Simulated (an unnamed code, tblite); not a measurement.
# C60H42: which spin state is lowest

Is the singlet the ground state of C60H42? Other spin states are computed and compared level by level.

The runs use the unnamed code, Gaussian basis; as each input shows.

Levels to be run: triplet, at the geometry of the singlet (GFN1-xTB, GFN2-xTB, PBE0-D4/def2-TZVP, PBE-D4/def2-TZVP); the singlet's energies come from earlier runs.

1 further run of the same task is left out (set aside as unsound or not needed). Runs told in other sessions of the task aren't counted.

### 1 The relaxed structure

The singlet was relaxed beforehand with r2SCAN-D4/def2-SVP.

SMILES `c1ccc(-c2ccc(-c3ccc(-c4ccc(-c5ccc(-c6ccc(-c7ccc(-c8ccc(-c9ccc(-c%10ccccc%10)cc9)cc8)cc7)cc6)cc5)cc4)cc3)cc2)cc1`, 102 atoms, charge 0, spin multiplicity 1.

Bond lengths: C1–C2 1.398 Å, C1–C60 1.398 Å, C1–H61 1.093 Å, C2–C3 1.395 Å, C2–H62 1.094 Å, C3–C4 1.408 Å, C3–H63 1.093 Å, C4–C5 1.479 Å, C4–C59 1.408 Å, C5–C6 1.409 Å, C5–C58 1.408 Å, C6–C7 1.392 Å, C6–H64 1.094 Å, C7–C8 1.408 Å, C7–H65 1.094 Å, C8–C9 1.477 Å, C8–C57 1.408 Å, C9–C10 1.409 Å and more. Angles: C2–C1–C60 119.4°, C2–C1–H61 120.3°, C60–C1–H61 120.3°, C1–C2–C3 120.3°, C1–C2–H62 120.1°, C3–C2–H62 119.6°, C2–C3–C4 121.0°, C2–C3–H63 119.5°, C4–C3–H63 119.5°, C3–C4–C5 121.0°, C3–C4–C59 118.0°, C5–C4–C59 121.0°, C4–C5–C6 121.2°, C4–C5–C58 121.2°, C6–C5–C58 117.5°, C5–C6–C7 121.3°, C5–C6–H64 119.5°, C7–C6–H64 119.2° and more.

### 2 Triplet at the fixed geometry, GFN1-xTB

Tight binding, by tblite at 300 K electronic temperature and without a spin-polarisation term:

```python
tblite.interface.Calculator('GFN1-xTB', numbers, positions, charge=0, uhf=2).singlepoint()
```

Energy -4063.4844 eV.

### 3 Triplet at the fixed geometry, GFN2-xTB

Tight binding, by tblite at 300 K electronic temperature and without a spin-polarisation term:

```python
tblite.interface.Calculator('GFN2-xTB', numbers, positions, charge=0, uhf=2).singlepoint()
```

Energy -4075.0411 eV.

### 4 Triplet at the fixed geometry, PBE0-D4/def2-TZVP

Input file in.yaml:

```yaml
crystal:
  periodic: [false, false, false]
  atoms:
    - {symbol: C, position_ang: [20.876378, 0.050569, 0.001735]}
    - {symbol: C, position_ang: [20.169204, -0.970504, 0.643798]}
    - {symbol: C, position_ang: [18.774342, -0.990358, 0.608801]}
    - {symbol: C, position_ang: [18.052022, 0.008794, -0.071837]}
    - {symbol: C, position_ang: [16.573280, -0.013213, -0.110137]}
    - {symbol: C, position_ang: [15.825246, 1.180050, -0.133356]}
    - {symbol: C, position_ang: [14.433475, 1.159632, -0.171047]}
    - {symbol: C, position_ang: [13.722297, -0.055866, -0.180966]}
    - {symbol: C, position_ang: [12.245888, -0.077815, -0.214527]}
    - {symbol: C, position_ang: [11.515098, -1.063112, 0.478177]}
    - {symbol: C, position_ang: [10.123172, -1.079286, 0.453577]}
    - {symbol: C, position_ang: [9.392818, -0.115783, -0.270812]}
    - {symbol: C, position_ang: [7.915495, -0.131765, -0.292416]}
    - {symbol: C, position_ang: [7.173133, 1.059196, -0.420813]}
    - {symbol: C, position_ang: [5.780997, 1.045686, -0.433804]}
    - {symbol: C, position_ang: [5.061629, -0.159305, -0.309876]}
    - {symbol: C, position_ang: [3.584661, -0.170930, -0.302957]}
    - {symbol: C, position_ang: [2.868726, -1.067012, 0.513500]}
    - {symbol: C, position_ang: [1.476642, -1.066393, 0.536679]}
    - {symbol: C, position_ang: [0.734570, -0.176149, -0.262542]}
    - {symbol: C, position_ang: [-0.741986, -0.167978, -0.227497]}
    - {symbol: C, position_ang: [-1.502275, 0.069420, -1.388935]}
    - {symbol: C, position_ang: [-2.894185, 0.080112, -1.350223]}
    - {symbol: C, position_ang: [-3.595130, -0.136071, -0.147167]}
    - {symbol: C, position_ang: [-5.071932, -0.111340, -0.099786]}
    - {symbol: C, position_ang: [-5.785554, -0.876208, 0.844191]}
    - {symbol: C, position_ang: [-7.175819, -0.838831, 0.903465]}
    - {symbol: C, position_ang: [-7.922771, -0.042843, 0.013966]}
    - {symbol: C, position_ang: [-9.397284, 0.001985, 0.083899]}
    - {symbol: C, position_ang: [-10.182963, 0.102850, -1.080097]}
    - {symbol: C, position_ang: [-11.573108, 0.143932, -1.009854]}
    - {symbol: C, position_ang: [-12.244624, 0.094269, 0.227473]}
    - {symbol: C, position_ang: [-13.719378, 0.144165, 0.304297]}
    - {symbol: C, position_ang: [-14.419949, -0.517983, 1.331097]}
    - {symbol: C, position_ang: [-15.809036, -0.465924, 1.408533]}
    - {symbol: C, position_ang: [-16.566795, 0.248106, 0.460954]}
    - {symbol: C, position_ang: [-18.042388, 0.304482, 0.544857]}
    - {symbol: C, position_ang: [-18.834100, 0.325398, -0.619940]}
    - {symbol: C, position_ang: [-20.226330, 0.378878, -0.539723]}
    - {symbol: C, position_ang: [-20.860050, 0.412405, 0.706815]}
    - {symbol: C, position_ang: [-20.087223, 0.391645, 1.872574]}
    - {symbol: C, position_ang: [-18.695000, 0.339029, 1.792662]}
    - {symbol: C, position_ang: [-15.867638, 0.907089, -0.568081]}
    - {symbol: C, position_ang: [-14.478133, 0.857627, -0.643623]}
    - {symbol: C, position_ang: [-11.456835, -0.002507, 1.391151]}
    - {symbol: C, position_ang: [-10.067379, -0.051804, 1.321165]}
    - {symbol: C, position_ang: [-7.212234, 0.712512, -0.938575]}
    - {symbol: C, position_ang: [-5.821000, 0.682665, -0.990572]}
    - {symbol: C, position_ang: [-2.832423, -0.370715, 1.014086]}
    - {symbol: C, position_ang: [-1.441224, -0.391390, 0.974378]}
    - {symbol: C, position_ang: [1.450100, 0.711986, -1.087830]}
    - {symbol: C, position_ang: [2.842600, 0.717662, -1.104094]}
    - {symbol: C, position_ang: [5.802351, -1.350831, -0.182964]}
    - {symbol: C, position_ang: [7.194470, -1.337466, -0.178779]}
    - {symbol: C, position_ang: [10.125340, 0.865796, -0.968361]}
    - {symbol: C, position_ang: [11.517170, 0.886618, -0.938119]}
    - {symbol: C, position_ang: [14.469248, -1.249497, -0.155783]}
    - {symbol: C, position_ang: [15.861122, -1.228328, -0.123878]}
    - {symbol: C, position_ang: [18.778847, 1.029376, -0.714756]}
    - {symbol: C, position_ang: [20.173604, 1.051306, -0.676200]}
    - {symbol: H, position_ang: [21.969376, 0.066866, 0.030455]}
    - {symbol: H, position_ang: [20.707916, -1.752341, 1.186869]}
    - {symbol: H, position_ang: [18.233424, -1.778755, 1.139349]}
    - {symbol: H, position_ang: [16.343214, 2.142073, -0.083003]}
    - {symbol: H, position_ang: [13.883687, 2.105265, -0.150507]}
    - {symbol: H, position_ang: [12.047785, -1.805470, 1.081016]}
    - {symbol: H, position_ang: [9.590657, -1.832403, 1.043049]}
    - {symbol: H, position_ang: [7.694860, 2.019270, -0.469479]}
    - {symbol: H, position_ang: [5.238462, 1.993746, -0.497711]}
    - {symbol: H, position_ang: [3.414713, -1.761531, 1.158248]}
    - {symbol: H, position_ang: [0.951256, -1.780833, 1.176781]}
    - {symbol: H, position_ang: [-0.993209, 0.210009, -2.346968]}
    - {symbol: H, position_ang: [-3.449081, 0.223128, -2.281454]}
    - {symbol: H, position_ang: [-5.244150, -1.541279, 1.523170]}
    - {symbol: H, position_ang: [-7.697835, -1.469201, 1.629671]}
    - {symbol: H, position_ang: [-9.695664, 0.107434, -2.059488]}
    - {symbol: H, position_ang: [-12.152003, 0.177799, -1.937037]}
    - {symbol: H, position_ang: [-13.868854, -1.116980, 2.061290]}
    - {symbol: H, position_ang: [-16.321249, -1.021384, 2.199187]}
    - {symbol: H, position_ang: [-18.351185, 0.271707, -1.600145]}
    - {symbol: H, position_ang: [-20.821703, 0.382792, -1.457759]}
    - {symbol: H, position_ang: [-21.950972, 0.454062, 0.769470]}
    - {symbol: H, position_ang: [-20.572062, 0.429143, 2.852766]}
    - {symbol: H, position_ang: [-18.100357, 0.351918, 2.710907]}
    - {symbol: H, position_ang: [-16.421666, 1.501164, -1.300306]}
    - {symbol: H, position_ang: [-13.968177, 1.417925, -1.432171]}
    - {symbol: H, position_ang: [-11.940324, 0.000075, 2.371971]}
    - {symbol: H, position_ang: [-9.485581, -0.090222, 2.246706]}
    - {symbol: H, position_ang: [-7.759389, 1.369199, -1.621708]}
    - {symbol: H, position_ang: [-5.303989, 1.322007, -1.712139]}
    - {symbol: H, position_ang: [-3.336415, -0.498722, 1.975725]}
    - {symbol: H, position_ang: [-0.882514, -0.542279, 1.902628]}
    - {symbol: H, position_ang: [0.904225, 1.426069, -1.711044]}
    - {symbol: H, position_ang: [3.367736, 1.415311, -1.762724]}
    - {symbol: H, position_ang: [5.276977, -2.308943, -0.124124]}
    - {symbol: H, position_ang: [7.733980, -2.287155, -0.122198]}
    - {symbol: H, position_ang: [9.596541, 1.605645, -1.577533]}
    - {symbol: H, position_ang: [12.053489, 1.643644, -1.519226]}
    - {symbol: H, position_ang: [13.949696, -2.211054, -0.202907]}
    - {symbol: H, position_ang: [16.409437, -2.174515, -0.146694]}
    - {symbol: H, position_ang: [18.243291, 1.801478, -1.274014]}
    - {symbol: H, position_ang: [20.716526, 1.849315, -1.190769]}
basis:
  gaussian: {orbitals: def2-TZVP, fitting: {mean_field: def2-universal-jkfit}}
magnetization: {spin_polarized: true, initial_magnetization: 2}
hamiltonian: {xc: pbe0, dispersion: d4}
scf: {omitted_lower_state_checks: [starts]}
output: {orbitals: {seedname: orbitals}}
```

Run with:

```console
> dft run in.yaml --threads 11 --pin off --events-out ev --progress --plain --max-ram 110592MiB --backend cuda --devices 0, --max-vram 75GiB
```

Output:

```text
Functional definition: PBE0
  name "PBE0"
  cite "Adamo & Barone, J. Chem. Phys. 110, 6158 (1999) doi:10.1063/1.478522"
  cite "Perdew, Burke & Ernzerhof, Phys. Rev. Lett. 77, 3865 (1996) doi:10.1103/PhysRevLett.77.3865"
  parent pbe
  parameter a = 0.25
  parameter kappa = 0.804
  parameter beta = 0.06672455060314922
  exchange = (1 - a)*pbe_x(kappa = kappa, mu = beta*pi^2/3) + a*exact_x
  correlation = pbe_c(beta = beta)
these checks for a lower state are left out or cut short: starts
5256 factors; integrals over basis functions are off by at most 3.0e-1 eV
mean field evaluation 1: about -62785.2691 eV, gradient 1.1e2 eV
mean field evaluation 2: about -62784.1642 eV, gradient 1.1e2 eV
mean field evaluation 4: about -62847.0738 eV, gradient 1.5e1 eV
mean field evaluation 8: about -62849.3732 eV, gradient 8.3e-1 eV
mean field evaluation 16: about -62849.3616 eV, gradient 1.6e-1 eV
mean field evaluation 32: about -62849.3780 eV, gradient 3.4e-3 eV
mean field -62849.37801001 eV, -2309.6720410295 hartree, gradient 3.4e-6 eV, S^2 2.026190; 0 other end points of the search recorded, 0 dependent functions left out
reference -62849.37814926 eV, -2309.6720461467 hartree; 202, 200 occupied and 1910, 1912 virtual orbitals, 5256 factors
Total energy: -62853.04951453 eV, -2309.8069663319 hartree
Checks for a lower state left out: starts
```

Wall time 76 s (1 × H100 with 11 threads of AMD EPYC 7R13, shared host); peak host memory 4.5 GiB.

HOMO -3.00 eV, LUMO -4.71 eV (over both spins; with the spin held, an empty level of the minority spin lies below the top filled one); ⟨S²⟩ 2.026 (pure: 2.00).

### 5 Triplet at the fixed geometry, PBE-D4/def2-TZVP

start.molden holds the orbitals of an earlier run on this state, given as this run's starting guess.

in.yaml, as its differences from that of step 4:

```diff
@@ -106,5 +106,5 @@
 basis:
-  gaussian: {orbitals: def2-TZVP, fitting: {mean_field: def2-universal-jkfit}}
+  gaussian: {orbitals: def2-TZVP, fitting: {mean_field: def2-universal-jkfit}, initial_orbitals: start.molden}
 magnetization: {spin_polarized: true, initial_magnetization: 2}
-hamiltonian: {xc: pbe0, dispersion: d4}
+hamiltonian: {xc: pbe, dispersion: d4}
 scf: {omitted_lower_state_checks: [starts]}
```

The command is unchanged.

Output:

```text
Functional definition: PBE
  name "PBE"
  cite "Perdew, Burke & Ernzerhof, Phys. Rev. Lett. 77, 3865 (1996) doi:10.1103/PhysRevLett.77.3865"
  parent pbe
  parameter kappa = 0.804
  parameter beta = 0.06672455060314922
  exchange = pbe_x(kappa = kappa, mu = beta*pi^2/3)
  correlation = pbe_c(beta = beta)
these checks for a lower state are left out or cut short: starts
5256 factors; integrals over basis functions are off by at most 3.0e-1 eV
mean field evaluation 1: about -62842.9943 eV, gradient 2.1e1 eV
mean field evaluation 2: about -62844.0211 eV, gradient 1.1e0 eV
mean field evaluation 4: about -62844.0618 eV, gradient 5.3e-1 eV
mean field evaluation 8: about -62844.0811 eV, gradient 1.6e-2 eV
mean field evaluation 16: about -62844.0811 eV, gradient 1.5e-4 eV
mean field -62844.08112203 eV, -2309.4773839866 hartree, gradient 2.6e-6 eV, S^2 2.002422; 0 other end points of the search recorded, 0 dependent functions left out
reference -62844.08131331 eV, -2309.4773910158 hartree; 202, 200 occupied and 1910, 1912 virtual orbitals, 5256 factors
Total energy: -62848.34672743 eV, -2309.6341420936 hartree
Checks for a lower state left out: starts
```

Run time: 29 s. Hardware: 1 × H100 with 11 threads of AMD EPYC 7R13, shared host; peak host memory 4.2 GiB.

From the report: HOMO -2.64 eV, LUMO -5.02 eV (over both spins; with the spin held, an empty level of the minority spin lies below the top filled one); ⟨S²⟩ 2.002 (pure: 2.00).

### 6 Triplet less singlet, vertical

The singlet's energies are those of its earlier runs, whose logs aren't repeated here.

```
            level  triplet less singlet, vertical (eV)   time
         GFN1-xTB                               +2.524      -
         GFN2-xTB                               +2.549      -
 PBE-D4/def2-TZVP                               +2.475   41 s
PBE0-D4/def2-TZVP                               +3.018   93 s
```

Times add the two runs. Tight binding without a spin term can't rank spin states.

### 7 Outcome

| quantity | value |
| --- | --- |
| triplet less singlet, vertical, functionals in def2-TZVP | +2.475 (PBE-D4) to +3.018 eV (PBE0-D4) |

What this shows: All functionals put the triplet above the singlet, over a spread of 0.543 eV. The checks for a lower triplet were left out, so another state of that spin may lie lower. These are electronic energies, without zero-point motion, entropy or surroundings.
